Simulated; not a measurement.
# Ti₃Al: a line through an energy map

How does the energy of Ti₃Al (P6_3/mmc, No. 194; 8 atoms in the cell) vary with lattice constant a (and b), at lattice constant c = 4.976 Å?

The COD entry's cell or inner coordinates are ideal or old and differ from later refinements, so a difference from it is no clean test against experiment.

Method: DFT PBEsol, scalar-relativistic, plane waves, PAW.

15 further runs of the same task are left out: 15 set aside as unsound or not needed.

### 1 The starting structure

The structure is hexagonal, space group P6_3/mmc (No. 194). Conventional cell: a = 5.687 Å, b = 5.687 Å, c = 4.607 Å, α = 90.00°, β = 90.00°, γ = 120.00°. Around Ti (site symmetry mm2) lie 8 Ti at 2.79 to 2.89 Å and 4 Al at 2.81 to 2.84 Å. Al (site symmetry -6m2) is surrounded by 12 Ti at 2.81 to 2.84 Å.

Coordinates:

```
Ti Al
1.0
     5.68717    0.00000    0.00000
    -2.84359    4.92524    0.00000
     0.00000    0.00000    4.60735
Ti Al
6 2
Direct
  0.83033 0.16967 0.25000
  0.66067 0.83033 0.75000
  0.83033 0.66067 0.25000
  0.16967 0.83033 0.75000
  0.33933 0.16967 0.25000
  0.16967 0.33933 0.75000
  0.33333 0.66667 0.25000
  0.66667 0.33333 0.75000
```

It is the result of an earlier relaxation at this level (volume 16.13 Å³/atom; gap on the mesh: none (metal)).

### 2 Plan of the line

The energy is mapped over the lattice constants a and c of the conventional cell.

The axes are (1) lattice constant a (and b): 7 values from 5.517 to 5.858 Å; (2) lattice constant c: 7 values from 4.054 to 5.160 Å.

Nothing else is relaxed (fractional coordinates fixed). Energies count from the relaxed crystal. Points are written as (first, second).

### 3 The run at (5.517 Å, 4.976 Å)

The input, input.yaml:

```yaml
crystal:
  lattice:
    - [5.5166, 0.0, 0.0]
    - [-2.7583, 4.7775157425, 0.0]
    - [0.0, 0.0, 4.9759]
  atoms:
    - { symbol: Ti, position: [0.8303330959, 0.1696669041, 0.25] }
    - { symbol: Ti, position: [0.6606661917, 0.8303330959, 0.75] }
    - { symbol: Ti, position: [0.8303330959, 0.6606661917, 0.25] }
    - { symbol: Ti, position: [0.1696669041, 0.8303330959, 0.75] }
    - { symbol: Ti, position: [0.3393338083, 0.1696669041, 0.25] }
    - { symbol: Ti, position: [0.1696669041, 0.3393338083, 0.75] }
    - { symbol: Al, position: [0.3333333333, 0.6666666667, 0.25] }
    - { symbol: Al, position: [0.6666666667, 0.3333333333, 0.75] }
basis:
  ecutwfc: 520.0
kpoints:
  mp_grid: { grid: [9, 9, 10] }
hamiltonian:
  xc: pbesol
  pseudopotentials: { kind: paw, paw: { folder: soft_1 } }
scf:
  occupations: { method: gaussian, width: 0.15 }
output:
  forces: true
  stress: true
  eigenvalues: true
```

Started as:

```console
$ dft run input.yaml --threads 4 --pin off --max-ram 8192MiB --backend cpu --events-out ev --progress --plain --runs-dir out
```

Log, shortened:

```text
Warning: <dir> the record states the generating functional pbe (its physics header spells it `PBE`), which answers neither for hamiltonian.xc's functional nor for the pbesol family's — results may be inconsistent (PPs are generated against a specific XC)
[...]
Warning: RAYON_NUM_THREADS=4 ignored (pool sized by the plan → 4); use --threads N
[...]
Pseudopotentials: kind: paw
Pseudopotential: Ti, paw, valence charge 12, recommended cutoff 420 eV (normal), <dir>
Pseudopotential: Al, paw, valence charge 3, recommended cutoff 420 eV (normal), <dir>
Functional definition: PBEsol
[...]
Crystal: 8 atoms, lattice volume = 131.143 Å³
Basis set: ecut = 520 eV, 3529 PW (Γ), exchange–correlation on 90×90×80 points (8 copies of the dense FFT grid, shifted against one another)
Bands: 47, of which v1, the nominal top of the filled ones, is band 39 counted from 1 (38 counted from 0)
Symmetry: 24 space group operations
Space group: P63/mmc (ITA 194), of the structure as read, at distance tolerance 5.1e-5 Å
k-points: 72 of 810
[...]
SCF iter   1: F=—  HF=-15895.507320 eV  |F-HF|=—  |Δ(HF+E_count)|=         —  Δρ=5.30e-2  dr2=3.55e0  ethr=3.10e-3  ⟨swp⟩=7.3  Hψ=12265  notcnv=0
[...]
SCF iter   8: F=-15894.260328 eV  HF=-15894.260328 eV  |F-HF|=1.29e-9  |Δ(HF+E_count)|=   2.84e-8  Δρ=1.55e-6  dr2=2.75e-9  ethr=1.28e-10  ⟨swp⟩=9.1  Hψ=12288  notcnv=0
[...]
SCF converged after 8 iterations
Free energy (F): -15894.260328 eV
[...]
E sigma→0 (E₀):  -15894.224955 eV
Entropy (-TS):   -0.070747 eV (-8.843 meV/atom)
Fermi energy:    12.257866 eV
[...]
--- Forces (eV/Å), atoms counted from 1 ---
  atom   1  Ti     0.03034939    -0.01752223     0.00000000
  atom   2  Ti     0.03034939     0.01752223     0.00000000
  atom   3  Ti    -0.00000000     0.03504446     0.00000000
  atom   4  Ti    -0.03034939     0.01752223     0.00000000
  atom   5  Ti    -0.03034939    -0.01752223     0.00000000
  atom   6  Ti    -0.00000000    -0.03504446     0.00000000
  atom   7  Al    -0.00000000     0.00000000     0.00000000
  atom   8  Al     0.00000000    -0.00000000     0.00000000
[...]
--- Stress (GPa, compression-positive) ---
        4.997893       0.000000       0.000000
        0.000000       4.997893       0.000000
        0.000000       0.000000     -13.814063
  P = ⅓ Tr σ = -1.2728 GPa (-12.728 kbar)
--- Band table (eV; the first three rows and the last of 72) ---
[...]
```

Run time: 11 s. Hardware: 4 threads of Arm Neoverse V1, shared host; peak memory 0.82 GiB.

On the map this point reads 70 meV/atom.

### 4 Point (5.573 Å, 4.976 Å)

Edit input.yaml of step 3 so:

```diff
@@ -2,4 +2,4 @@
   lattice:
-    - [5.5166, 0.0, 0.0]
-    - [-2.7583, 4.7775157425, 0.0]
+    - [5.5734, 0.0, 0.0]
+    - [-2.7867, 4.8267059855, 0.0]
     - [0.0, 0.0, 4.9759]
```

Started as:

```console
$ dft run input.yaml --threads 4 --pin off --max-ram 8192MiB --backend cpu --events-out ev --progress --plain --runs-dir out
```

Log, shortened:

```text
[...]
SCF converged after 8 iterations
Free energy (F): -15894.316877 eV
[...]
E sigma→0 (E₀):  -15894.281585 eV
Entropy (-TS):   -0.070584 eV (-8.823 meV/atom)
Fermi energy:    11.961663 eV
[...]
--- Forces (eV/Å), atoms counted from 1 ---
  atom   1  Ti     0.01984119    -0.01145532     0.00000000
  atom   2  Ti     0.01984119     0.01145532     0.00000000
  atom   3  Ti    -0.00000000     0.02291064     0.00000000
  atom   4  Ti    -0.01984119     0.01145532     0.00000000
  atom   5  Ti    -0.01984119    -0.01145532     0.00000000
  atom   6  Ti     0.00000000    -0.02291064     0.00000000
  atom   7  Al    -0.00000000    -0.00000000     0.00000000
  atom   8  Al    -0.00000000     0.00000000     0.00000000
[...]
--- Stress (GPa, compression-positive) ---
        1.732952       0.000000       0.000000
        0.000000       1.732952       0.000000
        0.000000       0.000000     -14.466311
  P = ⅓ Tr σ = -3.6668 GPa (-36.668 kbar)
--- Band table (eV; the first three rows and the last of 72) ---
[...]
```

It took 11 s on 4 threads of Arm Neoverse V1, shared host; peak memory 0.83 GiB.

That is 63 meV/atom from the zero.

### 5 The run at (5.630 Å, 4.976 Å)

Edit input.yaml of step 4 so:

```diff
@@ -2,4 +2,4 @@
   lattice:
-    - [5.5734, 0.0, 0.0]
-    - [-2.7867, 4.8267059855, 0.0]
+    - [5.6303, 0.0, 0.0]
+    - [-2.81515, 4.8759828309, 0.0]
     - [0.0, 0.0, 4.9759]
@@ -27 +27,5 @@
   eigenvalues: true
+  write_density: true
+  write_potential: true
+  elf: true
+  volumetric_format: npy
```

Started as:

```console
$ dft run input.yaml --threads 4 --pin off --max-ram 8192MiB --backend cpu --events-out ev --progress --plain --runs-dir out
```

Log, shortened:

```text
[...]
SCF converged after 8 iterations
Free energy (F): -15894.320595 eV
[...]
E sigma→0 (E₀):  -15894.285328 eV
Entropy (-TS):   -0.070533 eV (-8.817 meV/atom)
Fermi energy:    11.672942 eV
[...]
--- Forces (eV/Å), atoms counted from 1 ---
  atom   1  Ti     0.01171165    -0.00676173     0.00000000
  atom   2  Ti     0.01171165     0.00676173     0.00000000
  atom   3  Ti    -0.00000000     0.01352345     0.00000000
  atom   4  Ti    -0.01171165     0.00676173     0.00000000
  atom   5  Ti    -0.01171165    -0.00676173     0.00000000
  atom   6  Ti     0.00000000    -0.01352345     0.00000000
  atom   7  Al    -0.00000000    -0.00000000     0.00000000
  atom   8  Al     0.00000000     0.00000000     0.00000000
[...]
--- Stress (GPa, compression-positive) ---
       -1.247251      -0.000000       0.000000
       -0.000000      -1.247251       0.000000
        0.000000       0.000000     -15.064590
  P = ⅓ Tr σ = -5.8530 GPa (-58.530 kbar)
--- Band table (eV; the first three rows and the last of 72) ---
[...]
```

Run time: 15 s. Hardware: 4 threads of Arm Neoverse V1, shared host; peak memory 0.84 GiB.

Density in a lattice plane of the grid's cell (edges 5.63 and 5.63 Å, at 0.250 of the third edge), which holds Ti and Al.

Values in e/Å³, 12 rows by 12 columns:
```
 0.19  0.20  0.24  0.24  0.21  0.21  0.21  0.21  0.24  0.24  0.21  0.20
 0.45  0.24  0.22  0.23  0.23  0.21  0.23  0.23  0.22  0.24  0.48  0.83
 0.86  0.24  0.23  0.22  0.11  0.11  0.22  0.23  0.24  1.06  5.25  5.08
 0.47  0.21  0.23  0.11  0.06  0.11  0.23  0.21  0.56  5.71 11.52  5.62
 0.21  0.21  0.21  0.11  0.11  0.20  0.21  0.21  1.16  6.18  6.28  1.22
 0.18  0.21  0.23  0.22  0.23  0.21  0.18  0.22  0.61  1.29  0.70  0.23
 0.21  0.21  0.23  0.23  0.21  0.21  0.22  0.24  0.29  0.29  0.24  0.22
 0.47  0.24  0.22  0.24  0.56  1.16  0.61  0.29  0.27  0.31  0.69  1.12
 0.86  0.24  0.24  1.06  5.71  6.18  1.29  0.29  0.31  1.37  6.26  5.51
 0.45  0.21  0.48  5.25 11.52  6.28  0.70  0.24  0.69  6.26 11.62  5.34
 0.19  0.20  0.83  5.08  5.62  1.22  0.23  0.22  1.12  5.51  5.34  1.04
 0.16  0.19  0.45  0.86  0.47  0.21  0.18  0.21  0.47  0.86  0.45  0.19
```
Columns run along the first of these edges and rows up along the second, over one cell in 12 and 12 even steps from the bottom left corner. Atoms in the plane (fractional): Ti at (0.83, 0.17), Ti at (0.83, 0.66), Ti at (0.34, 0.17), Al at (0.33, 0.67).

ELF in the same plane.

Ten even steps from '0' (0.03) to '9' (0.74):
```
222222112356653111222222
123444456788776544432111
113678888777888876422222
323689975324799974236786
413799730002799732589998
314786204103787314898998
125772037014773137987996
137861000147752159999972
367863113578631158998621
467887777876431135553212
346899997543222222222222
124799863111123556542111
113687421233224798522332
313664236887424885347886
423532589998534643689998
313324998898523325998898
112138998997322248988996
121149999973121159999962
221147987521221147997521
321124431013431013442112
```
Columns run along the first of these edges and rows up along the second, over one cell in 24 and 20 even steps from the bottom left corner. Atoms in the plane (fractional): Ti at (0.83, 0.17), Ti at (0.83, 0.66), Ti at (0.34, 0.17), Al at (0.33, 0.67).

Both are smooth fields of the valence electrons: close to the nuclei they are not physical.

The highest ELF values outside the cores: 0.74 beside Al, off the lines to its neighbours, 1.2 Å from Al; 0.71 between the atoms, 2.1 Å from Ti.

That is 62 meV/atom from the zero.

### 6 The run at (5.687 Å, 4.976 Å)

Edit input.yaml of step 5 so:

```diff
@@ -2,4 +2,4 @@
   lattice:
-    - [5.6303, 0.0, 0.0]
-    - [-2.81515, 4.8759828309, 0.0]
+    - [5.6871736724, 0.0, 0.0]
+    - [-2.8435868362, 4.925236876, 0.0]
     - [0.0, 0.0, 4.9759]
@@ -27,5 +27 @@
   eigenvalues: true
-  write_density: true
-  write_potential: true
-  elf: true
-  volumetric_format: npy
```

Started as:

```console
$ dft run input.yaml --threads 4 --pin off --max-ram 8192MiB --backend cpu --events-out ev --progress --plain --runs-dir out
```

Log, shortened:

```text
[...]
SCF converged after 8 iterations
Free energy (F): -15894.275148 eV
[...]
E sigma→0 (E₀):  -15894.239840 eV
Entropy (-TS):   -0.070615 eV (-8.827 meV/atom)
Fermi energy:    11.392071 eV
[...]
--- Forces (eV/Å), atoms counted from 1 ---
  atom   1  Ti     0.00571575    -0.00329999     0.00000000
  atom   2  Ti     0.00571575     0.00329999     0.00000000
  atom   3  Ti     0.00000000     0.00659997     0.00000000
  atom   4  Ti    -0.00571575     0.00329999     0.00000000
  atom   5  Ti    -0.00571575    -0.00329999     0.00000000
  atom   6  Ti     0.00000000    -0.00659997     0.00000000
  atom   7  Al    -0.00000000    -0.00000000     0.00000000
  atom   8  Al     0.00000000     0.00000000     0.00000000
[...]
--- Stress (GPa, compression-positive) ---
       -3.954656       0.000000       0.000000
       -0.000000      -3.954656       0.000000
        0.000000       0.000000     -15.612827
  P = ⅓ Tr σ = -7.8407 GPa (-78.407 kbar)
--- Band table (eV; the first three rows and the last of 72) ---
[...]
```

Run time: 12 s. Hardware: 4 threads of Arm Neoverse V1, shared host; peak memory 0.84 GiB.

That is 68 meV/atom from the zero.

### 7 Grid point (5.744 Å, 4.976 Å)

Edit input.yaml of step 6 so:

```diff
@@ -2,4 +2,4 @@
   lattice:
-    - [5.6871736724, 0.0, 0.0]
-    - [-2.8435868362, 4.925236876, 0.0]
+    - [5.744, 0.0, 0.0]
+    - [-2.872, 4.9744499193, 0.0]
     - [0.0, 0.0, 4.9759]
```

Started as:

```console
$ dft run input.yaml --threads 4 --pin off --max-ram 8192MiB --backend cpu --events-out ev --progress --plain --runs-dir out
```

Log, shortened:

```text
Warning: <dir> the record states the generating functional pbe (its physics header spells it `PBE`), which answers neither for hamiltonian.xc's functional nor for the pbesol family's — results may be inconsistent (PPs are generated against a specific XC)
[...]
Warning: RAYON_NUM_THREADS=4 ignored (pool sized by the plan → 4); use --threads N
[...]
Pseudopotentials: kind: paw
Pseudopotential: Ti, paw, valence charge 12, recommended cutoff 420 eV (normal), <dir>
Pseudopotential: Al, paw, valence charge 3, recommended cutoff 420 eV (normal), <dir>
Functional definition: PBEsol
[...]
Crystal: 8 atoms, lattice volume = 142.178 Å³
Basis set: ecut = 520 eV, 3871 PW (Γ), exchange–correlation on 90×90×80 points (8 copies of the dense FFT grid, shifted against one another)
Bands: 47, of which v1, the nominal top of the filled ones, is band 39 counted from 1 (38 counted from 0)
Symmetry: 24 space group operations
Space group: P63/mmc (ITA 194), of the structure as read, at distance tolerance 5.2e-5 Å
k-points: 72 of 810
[...]
SCF iter   8: F=-15894.184242 eV  HF=-15894.184242 eV  |F-HF|=2.12e-9  |Δ(HF+E_count)|=   3.11e-8  Δρ=2.05e-6  dr2=4.31e-9  ethr=1.28e-10  ⟨swp⟩=9.3  Hψ=12519  notcnv=0
[...]
SCF converged after 8 iterations
Free energy (F): -15894.184242 eV
[...]
E sigma→0 (E₀):  -15894.148822 eV
Entropy (-TS):   -0.070840 eV (-8.855 meV/atom)
Fermi energy:    11.118876 eV
[...]
--- Forces (eV/Å), atoms counted from 1 ---
  atom   1  Ti     0.00160079    -0.00092421     0.00000000
  atom   2  Ti     0.00160079     0.00092421     0.00000000
  atom   3  Ti    -0.00000000     0.00184843     0.00000000
  atom   4  Ti    -0.00160079     0.00092421     0.00000000
  atom   5  Ti    -0.00160079    -0.00092421     0.00000000
  atom   6  Ti     0.00000000    -0.00184843     0.00000000
  atom   7  Al    -0.00000000    -0.00000000     0.00000000
  atom   8  Al     0.00000000     0.00000000     0.00000000
[...]
--- Stress (GPa, compression-positive) ---
       -6.407101       0.000000       0.000000
        0.000000      -6.407101       0.000000
        0.000000       0.000000     -16.115586
  P = ⅓ Tr σ = -9.6433 GPa (-96.433 kbar)
--- Band table (eV; the first three rows and the last of 72) ---
[...]
```

Run time: 12 s. Hardware: 4 threads of Arm Neoverse V1, shared host; peak memory 0.86 GiB.

That is 79 meV/atom from the zero.

### 8 Variant: ecutwfc 550 eV, xc_grid 3

Edit input.yaml of step 7 so:

```diff
@@ -15,3 +15,4 @@
 basis:
-  ecutwfc: 520.0
+  ecutwfc: "550 eV"
+  xc_grid: 3
 kpoints:
@@ -25,3 +26,3 @@
   forces: true
+  eigenvalues: true
   stress: true
-  eigenvalues: true
```

Started as:

```console
$ dft run input.yaml --threads 4 --pin off --max-ram 8192MiB --backend cpu --events-out ev --progress --plain --runs-dir out
```

Log, shortened:

```text
Warning: <dir> the record states the generating functional pbe (its physics header spells it `PBE`), which answers neither for hamiltonian.xc's functional nor for the pbesol family's — results may be inconsistent (PPs are generated against a specific XC)
[...]
Warning: RAYON_NUM_THREADS=4 ignored (pool sized by the plan → 4); use --threads N
[...]
Pseudopotentials: kind: paw
Pseudopotential: Ti, paw, valence charge 12, recommended cutoff 420 eV (normal), <dir>
Pseudopotential: Al, paw, valence charge 3, recommended cutoff 420 eV (normal), <dir>
Functional definition: PBEsol
[...]
Crystal: 8 atoms, lattice volume = 142.178 Å³
Basis set: ecut = 550 eV, 4135 PW (Γ), exchange–correlation on 135×135×120 points (27 copies of the dense FFT grid, shifted against one another)
Bands: 47, of which v1, the nominal top of the filled ones, is band 39 counted from 1 (38 counted from 0)
Symmetry: 24 space group operations
Space group: P63/mmc (ITA 194), of the structure as read, at distance tolerance 5.2e-5 Å
k-points: 72 of 810
[...]
SCF iter   8: F=-15894.185427 eV  HF=-15894.185427 eV  |F-HF|=2.16e-9  |Δ(HF+E_count)|=   3.18e-8  Δρ=2.07e-6  dr2=4.38e-9  ethr=1.28e-10  ⟨swp⟩=9.5  Hψ=12613  notcnv=0
[...]
SCF converged after 8 iterations
Free energy (F): -15894.185427 eV
[...]
E sigma→0 (E₀):  -15894.150007 eV
Entropy (-TS):   -0.070840 eV (-8.855 meV/atom)
Fermi energy:    11.118820 eV
[...]
--- Forces (eV/Å), atoms counted from 1 ---
  atom   1  Ti     0.00167438    -0.00096671     0.00000000
  atom   2  Ti     0.00167438     0.00096671     0.00000000
  atom   3  Ti    -0.00000000     0.00193341     0.00000000
  atom   4  Ti    -0.00167438     0.00096671     0.00000000
  atom   5  Ti    -0.00167438    -0.00096671     0.00000000
  atom   6  Ti     0.00000000    -0.00193341     0.00000000
  atom   7  Al    -0.00000000    -0.00000000     0.00000000
  atom   8  Al     0.00000000     0.00000000     0.00000000
[...]
--- Stress (GPa, compression-positive) ---
       -6.407716       0.000000       0.000000
        0.000000      -6.407716       0.000000
        0.000000       0.000000     -16.116929
  P = ⅓ Tr σ = -9.6441 GPa (-96.441 kbar)
--- Band table (eV; the first three rows and the last of 72) ---
[...]
```

Wall time 13 s (4 threads of Arm Neoverse V1, shared host); peak memory 0.96 GiB.

```tsv
run	ending	energy change	pressure (GPa)	gap (eV)	force (eV/Å)	cycles	time
step 7	converged	0	-9.6	0.00	0.00	8	12 s
variant	converged	-0.1 meV/atom	-9.6	0.00	0.00	8	13 s
```

Changing the cutoff and numerical grids hardly moves the energy: -0.1 meV/atom.

### 9 Point (5.801 Å, 4.976 Å)

Edit input.yaml of step 7 so:

```diff
@@ -2,4 +2,4 @@
   lattice:
-    - [5.744, 0.0, 0.0]
-    - [-2.872, 4.9744499193, 0.0]
+    - [5.8009, 0.0, 0.0]
+    - [-2.90045, 5.0237267648, 0.0]
     - [0.0, 0.0, 4.9759]
```

Started as:

```console
$ dft run input.yaml --threads 4 --pin off --max-ram 8192MiB --backend cpu --events-out ev --progress --plain --runs-dir out
```

Log, shortened:

```text
Warning: <dir> the record states the generating functional pbe (its physics header spells it `PBE`), which answers neither for hamiltonian.xc's functional nor for the pbesol family's — results may be inconsistent (PPs are generated against a specific XC)
[...]
Warning: RAYON_NUM_THREADS=4 ignored (pool sized by the plan → 4); use --threads N
[...]
Pseudopotentials: kind: paw
Pseudopotential: Ti, paw, valence charge 12, recommended cutoff 420 eV (normal), <dir>
Pseudopotential: Al, paw, valence charge 3, recommended cutoff 420 eV (normal), <dir>
Functional definition: PBEsol
[...]
Crystal: 8 atoms, lattice volume = 145.008 Å³
Basis set: ecut = 520 eV, 3919 PW (Γ), exchange–correlation on 90×90×80 points (8 copies of the dense FFT grid, shifted against one another)
Bands: 47, of which v1, the nominal top of the filled ones, is band 39 counted from 1 (38 counted from 0)
Symmetry: 24 space group operations
Space group: P63/mmc (ITA 194), of the structure as read, at distance tolerance 5.3e-5 Å
k-points: 72 of 810
[...]
SCF iter   8: F=-15894.051057 eV  HF=-15894.051057 eV  |F-HF|=3.85e-9  |Δ(HF+E_count)|=   2.38e-8  Δρ=2.43e-6  dr2=6.17e-9  ethr=1.28e-10  ⟨swp⟩=9.4  Hψ=12424  notcnv=0
[...]
SCF converged after 8 iterations
Free energy (F): -15894.051057 eV
[...]
E sigma→0 (E₀):  -15894.015451 eV
Entropy (-TS):   -0.071212 eV (-8.901 meV/atom)
Fermi energy:    10.852577 eV
[...]
--- Forces (eV/Å), atoms counted from 1 ---
  atom   1  Ti    -0.00090116     0.00052028     0.00000000
  atom   2  Ti    -0.00090116    -0.00052028     0.00000000
  atom   3  Ti    -0.00000000    -0.00104057     0.00000000
  atom   4  Ti     0.00090116    -0.00052028     0.00000000
  atom   5  Ti     0.00090116     0.00052028     0.00000000
  atom   6  Ti     0.00000000     0.00104057     0.00000000
  atom   7  Al    -0.00000000     0.00000000     0.00000000
  atom   8  Al     0.00000000    -0.00000000     0.00000000
[...]
--- Stress (GPa, compression-positive) ---
       -8.627044       0.000000       0.000000
        0.000000      -8.627044       0.000000
        0.000000       0.000000     -16.578000
  P = ⅓ Tr σ = -11.2774 GPa (-112.774 kbar)
--- Band table (eV; the first three rows and the last of 72) ---
[...]
```

Wall time 11 s (4 threads of Arm Neoverse V1, shared host); peak memory 0.86 GiB.

Energy on the map's scale: 96 meV/atom.

(Continued in part 2 of 2.)
